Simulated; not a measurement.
# Mg: stress in a strained cell

Mg is deformed so: equal xx and yy strain of -3 %. What stress and forces result, by LAPW, PAW and all-electron datasets made for the crystal?

Computed with an electronic-structure code (DFT PBEsol, scalar-relativistic, unless a step's input says otherwise).

**What is known from experiment.**

Magnesium, hexagonal close-packed (P6₃/mmc)

Q: What is the spacing of the hexagonal planes?
A: STEM fringes in the Mg layers of a Mg/Co multilayer give c/2 = 0.26 ± 0.01 nm, matching bulk Mg [3]. This agrees with the hexagonal close-packed structure but is too coarse to test a computed c.

Q: How stiff is it?
A: Nanoindentation of a diamond-polished polycrystal gives a Young modulus of 38 ± 2 GPa [2], below the usual 45 GPa or so.

Q: How well does it conduct?
A: At room temperature, a film on glass has a resistivity of 5.69 ± 0.06 μΩ cm, above the usual 4.4 μΩ cm or so, probably because of surface oxide or impurities [1]. Phonons and defects supply all of this, so a static, perfect crystal would show none.

Q: What do core-level spectra show?
A: XPS of an argon-sputtered film puts Mg 2p at 48.7 eV [6], a doubtful value about 1 eV below the usual one. In ball-milled Mg(B₃H₈)₂–MgH₂, a small, broad X-ray absorption peak near 1300 eV is assigned to metallic Mg at the surface [5].

Q: How does its deposition compare with sodium's?
A: In tetrahydrofuran, cyclic voltammetry places Mg deposition 0.57 V above that of Na [4], which is not a difference of standard potentials.

Sources

[1] "The highly tunable Mg-Ni-H switchable mirror system" (2005, arXiv:cond-mat/0503147)
[2] "Enhancing Magnesium Bioactivity for Biomedical Applications: Effects of Laser Texturing and Sandblasting on Surface Properties" (2024, doi:10.3390/ma17204978)
[3] "Investigation of the thermal stability of Mg/Co periodic multilayers for EUV applications" (2011, arXiv:1112.1292)
[4] "Magnesium-Sodium Hybrid Battery With High Voltage, Capacity and Cyclability" (2018, doi:10.3389/fchem.2018.00611)
[5] "Thermal Conversion of Unsolvated Mg(B3H8)2 to BH4– in the Presence of MgH2" (2021, doi:10.1021/acsaem.1c00159)
[6] "Destabilized Passivation Layer on Magnesium-Based Intermetallics as Potential Anode Active Materials for Magnesium Ion Batteries" (2019, doi:10.3389/fchem.2019.00007)

The runs below aren't set against these values.

## 1. The system as given

Symmetry: P6_3/mmc, No. 194, hexagonal system. The conventional cell has a = 3.209 Å, b = 3.209 Å, c = 5.210 Å, α = 90.00°, β = 90.00°, γ = 120.00°. Mg (site symmetry -6m2) is surrounded by 12 Mg at 3.20 to 3.21 Å.

Structure file:

```
Mg
1.0
     3.20927    0.00000    0.00000
    -1.60464    2.77931    0.00000
     0.00000    0.00000    5.21033
Mg
2
Cartesian
  0.0000 1.8529 1.3026
  1.6046 0.9264 3.9077
```

Atoms are numbered in the order of the input: Mg1, Mg2.

## 2. After the deformation

Space group P6_3/mmc before, P6_3/mmc after.

## 3. All-electron LAPW

input.yaml

```yaml
crystal:
  lattice:
    - [3.1129933865, 0.0, 0.0]
    - [-1.5564966932, 2.6959313546, 0.0]
    - [0.0, 0.0, 5.21033]
  atoms:
    - { symbol: Mg, position: [0.3333333333, 0.6666666667, 0.25] }
    - { symbol: Mg, position: [0.6666666667, 0.3333333333, 0.75] }
kpoints:
  mp_grid: { grid: [12, 12, 7] }
  band_path:
    path:
      - [0.0, 0.0, 0.0]
      - [0.5, 0.0, 0.0]
      - [0.3333333333, 0.3333333333, 0.0]
      - [0.0, 0.0, 0.0]
      - [0.0, 0.0, 0.5]
      - [0.5, 0.0, 0.5]
      - [0.3333333333, 0.3333333333, 0.5]
      - [0.0, 0.0, 0.5]
      - [0.5, 0.0, 0.5]
    npoints: 5
scf:
  occupations: { method: fermi_dirac, width: 0.08 }
hamiltonian:
  xc: pbesol
  pseudopotentials: { kind: all_electron, lapw: { basis_error: 0.0005 } }
output:
  forces: true
  stress: true
  eigenvalues: true
```

Launch:

```
$ dft run input.yaml --threads 1 --pin off --max-ram 3072MiB --backend cpu --events-out ev --progress --plain --runs-dir out
```

Output, cut to the lines that bear on the results:

```text
LAPW: plane waves up to 5.755 Å⁻¹, error target 5.0e-4 eV per atom; small_component_spin mean_spin; Mg in spheres of 1.556 Å, 10 of its electrons in bands, Dirac shells []
[...]
Pseudopotentials: kind: all_electron
Pseudopotential: Mg, LAPW, valence charge 10, Koelling and Harmon's equation, gaussian nucleus
Functional definition: PBEsol
[...]
Crystal: 2 atoms, lattice volume = 43.727 Å³
Basis set: ecut = 126.19839144375065 eV, 135 PW (Γ), exchange–correlation at level 2
Bands: 14, of which v1, the nominal top of the filled ones, is band 10 counted from 1 (9 counted from 0)
Symmetry: 24 space group operations
Space group: P63/mmc (ITA 194), of the structure as read, at distance tolerance 3.5e-5 Å
k-points: 76 of 1008
[...]
SCF iter   1: F=—  HF=-10879.304997 eV  |F-HF|=—  |Δ(HF+E_count)|=         —  Δρ=7.77e-3  dr2=2.13e-2  ethr=1.06e-4  ⟨swp⟩=3.1  Hψ=8055  notcnv=0
[...]
SCF iter   6: F=-10879.286343 eV  HF=-10879.286343 eV  |F-HF|=6.68e-10  |Δ(HF+E_count)|=   2.15e-8  Δρ=1.72e-6  dr2=1.43e-9  ethr=1.25e-9  ⟨swp⟩=2.0  Hψ=2985  notcnv=0
[...]
NSCF: frozen V_eff on 41 k-points
SCF converged after 6 iterations
Free energy (F): -10879.286343 eV
[...]
E sigma→0 (E₀):  -10879.276755 eV
Entropy (-TS):   -0.019177 eV (-9.589 meV/atom)
Fermi energy:    5.727621 eV
[...]
--- Forces (eV/Å), atoms counted from 1 ---
  atom   1  Mg    -0.00000000    -0.00000000     0.00000000
  atom   2  Mg     0.00000000     0.00000000     0.00000000
[...]
--- Stress (GPa, compression-positive) ---
        2.124768      -0.000000       0.000000
       -0.000000       2.124768       0.000000
        0.000000       0.000000      -0.665977
  P = ⅓ Tr σ = 1.1945 GPa (11.945 kbar)
--- Band table (eV; the first three rows and the last of 76) ---
  k-point 0: bands = ["-69.8695", "-69.8661", "-36.8363", "-36.8003", "-36.8003", "-36.8000", "-36.7953", "-36.7953", "-1.3966", "3.8264", "4.2214", "17.2838", "17.2838", "17.5712"]
[...]
```

It took 5.3 s on 1 thread of Arm Neoverse V2, shared host; peak memory 0.24 GiB.

In short: pressure 1.19 GPa; no gap.

## 4. PAW with frozen cores

input.yaml

```yaml
crystal:
  lattice:
    - [3.1129933865, 0.0, 0.0]
    - [-1.5564966932, 2.6959313546, 0.0]
    - [0.0, 0.0, 5.21033]
  atoms:
    - { symbol: Mg, position: [0.3333333333, 0.6666666667, 0.25] }
    - { symbol: Mg, position: [0.6666666667, 0.3333333333, 0.75] }
kpoints:
  mp_grid: { grid: [12, 12, 7] }
scf:
  occupations: { method: fermi_dirac, width: 0.08 }
hamiltonian:
  xc: pbesol
  pseudopotentials: { kind: paw }
output:
  forces: true
  stress: true
  eigenvalues: true
  efg: { contact_densities: true }
```

Launch:

```
$ dft run input.yaml --threads 1 --pin off --max-ram 3072MiB --backend cpu --events-out ev --progress --plain --runs-dir out
```

Output, cut to the lines that bear on the results:

```text
[...]
Pseudopotentials: kind: paw
Pseudopotential: Mg, paw, valence charge 10, recommended cutoff 420 eV (normal)
[... 1 set-up line as earlier in the session ...]
[...]
Crystal: 2 atoms, lattice volume = 43.727 Å³
Basis set: ecut = 420 eV, 881 PW (Γ), exchange–correlation on 48×48×72 points (8 copies of the dense FFT grid, shifted against one another)
Bands: 14, of which v1, the nominal top of the filled ones, is band 10 counted from 1 (9 counted from 0)
[... 2 set-up lines as earlier in the session ...]
k-points: 76 of 1008
[...]
SCF iter   1: F=—  HF=-3824.097277 eV  |F-HF|=—  |Δ(HF+E_count)|=         —  Δρ=2.10e-3  dr2=9.07e-4  ethr=1.77e-3  ⟨swp⟩=5.0  Hψ=5401  notcnv=0
[...]
--- Forces (eV/Å), atoms counted from 1 ---
  atom   1  Mg    -0.00000000    -0.00000000     0.00000000
  atom   2  Mg     0.00000000     0.00000000     0.00000000
[...]
--- Stress (GPa, compression-positive) ---
        2.147231      -0.000000       0.000000
       -0.000000       2.147231       0.000000
        0.000000       0.000000      -0.642626
  P = ⅓ Tr σ = 1.2173 GPa (12.173 kbar)
--- PAW observables at the nuclei: V_zz in 10²¹ V/m², potentials from the cell's mean, atoms counted from 1 ---
  atom   1  Mg V_zz =    +0.247651   η = 0.0000   by run symmetry: allowed
            electrostatic potential = -1098.828533 V   contact ρ = 7766.224505 e/Å³
  atom   2  Mg V_zz =    +0.247651   η = 0.0000   by run symmetry: allowed
            electrostatic potential = -1098.828533 V   contact ρ = 7766.224505 e/Å³
--- Band table (eV; the first three rows and the last of 76) ---
  k-point 0: bands = ["-69.5660", "-69.5626", "-36.5270", "-36.4907", "-36.4907", "-36.4905", "-36.4858", "-36.4858", "-1.1276", "4.0961", "4.4905", "17.5665", "17.5665", "17.8492"]
[...]
```

It took 2.2 s on 1 thread of Arm Neoverse V2, shared host; peak memory 0.31 GiB.

In short: pressure 1.22 GPa; no gap; Vzz Mg1 0.25 (η = 0.00) (10²¹ V/m²).

## 5. All-electron PAW on datasets made for the crystal

input.yaml, as its differences from that of step 4:

```diff
@@ -14,3 +14,3 @@
   xc: pbesol
-  pseudopotentials: { kind: paw }
+  pseudopotentials: { kind: all_electron, datasets: crystal }
 output:
```

Launch:

```
$ dft run input.yaml --threads 1 --pin off --max-ram 3072MiB --backend cpu --events-out ev --progress --plain --runs-dir out
```

Output, cut to the lines that bear on the results:

```text
[...]
band count auto-derived: 7 (N_el = 4.0; filled up to band 2; 6 by the electrons, moments and atoms)
[...]
[... 1 set-up line as earlier in the session ...]
Pseudopotential: Mg, paw, valence charge 2, recommended cutoff 120 eV (normal), Koelling and Harmon's equation, gaussian nucleus
[... 1 set-up line as earlier in the session ...]
[...]
Crystal: 2 atoms, lattice volume = 43.727 Å³
Basis set: ecut = 120 eV, 135 PW (Γ), exchange–correlation on 24×24×40 points (8 copies of the dense FFT grid, shifted against one another)
Bands: 7, of which v1, the nominal top of the filled ones, is band 2 counted from 1 (1 counted from 0)
[... 2 set-up lines as earlier in the session ...]
k-points: 76 of 1008
[...]
SCF iter   1: F=—  HF=-10879.316377 eV  |F-HF|=—  |Δ(HF+E_count)|=         —  Δρ=1.43e-2  dr2=1.08e-1  ethr=2.67e-3  ⟨swp⟩=3.5  Hψ=3580  notcnv=0
[...]
  The terms above E_closure are by the made datasets' own strengths, without shells solved beside the bands.
--- Forces (eV/Å), atoms counted from 1 ---
  atom   1  Mg    -0.00000000    -0.00000000     0.00000000
  atom   2  Mg    -0.00000000     0.00000000     0.00000000
[...]
--- Stress (GPa, compression-positive) ---
        2.122202      -0.000000       0.000000
       -0.000000       2.122202       0.000000
        0.000000       0.000000      -0.668063
  P = ⅓ Tr σ = 1.1921 GPa (11.921 kbar)
--- PAW observables at the nuclei: V_zz in 10²¹ V/m², potentials from the cell's mean, atoms counted from 1 ---
  atom   1  Mg V_zz =    +0.263426   η = 0.0000   by run symmetry: allowed
            electrostatic potential = -1097.805118 V   contact ρ = 7770.534250 e/Å³
  atom   2  Mg V_zz =    +0.263426   η = 0.0000   by run symmetry: allowed
            electrostatic potential = -1097.805118 V   contact ρ = 7770.534250 e/Å³
--- Band table (eV; the first three rows and the last of 76) ---
  k-point 0: bands = ["-1.3966", "3.8264", "4.2213", "17.2839", "17.2839"]
[...]
```

Wall time 1.6 s (1 thread of Arm Neoverse V2, shared host); peak memory 0.25 GiB.

In short: pressure 1.19 GPa; no gap; Vzz Mg1 0.26 (η = 0.00) (10²¹ V/m²).

## 6. Stress and forces compared

Stress (GPa, compression positive):

| method | xx | yy | zz | yz | xz | xy |
| --- | --- | --- | --- | --- | --- | --- |
| LAPW | 2.12 | 2.12 | -0.67 | 0.00 | 0.00 | 0.00 |
| PAW | 2.15 | 2.15 | -0.64 | 0.00 | 0.00 | 0.00 |
| crystal datasets | 2.12 | 2.12 | -0.67 | 0.00 | 0.00 | 0.00 |

| method | pressure (GPa) | Vzz Mg1 (10²¹ V/m²) | SCF cycles, all passes |
| --- | --- | --- | --- |
| LAPW | 1.19 | – | 6 |
| PAW | 1.22 | 0.25 | 6 |
| crystal datasets | 1.19 | 0.26 | 5 |

## 7. Summary of results

| quantity | value |
| --- | --- |
| pressure | LAPW 1.19, PAW 1.22, crystal datasets 1.19 GPa |
| largest shear or deviatoric stress (LAPW) | 1.86 GPa |

**Reading.** The largest part of the stress beyond the pressure is 1.86 GPa in size, in the zz component; the atoms are carried along and not relaxed. No run of the undeformed cell stands beside it, so the pressure holds what the given cell had before the change. PAW: stress within 0.02 GPa of LAPW. Crystal datasets: stress within 0.01 GPa of LAPW.
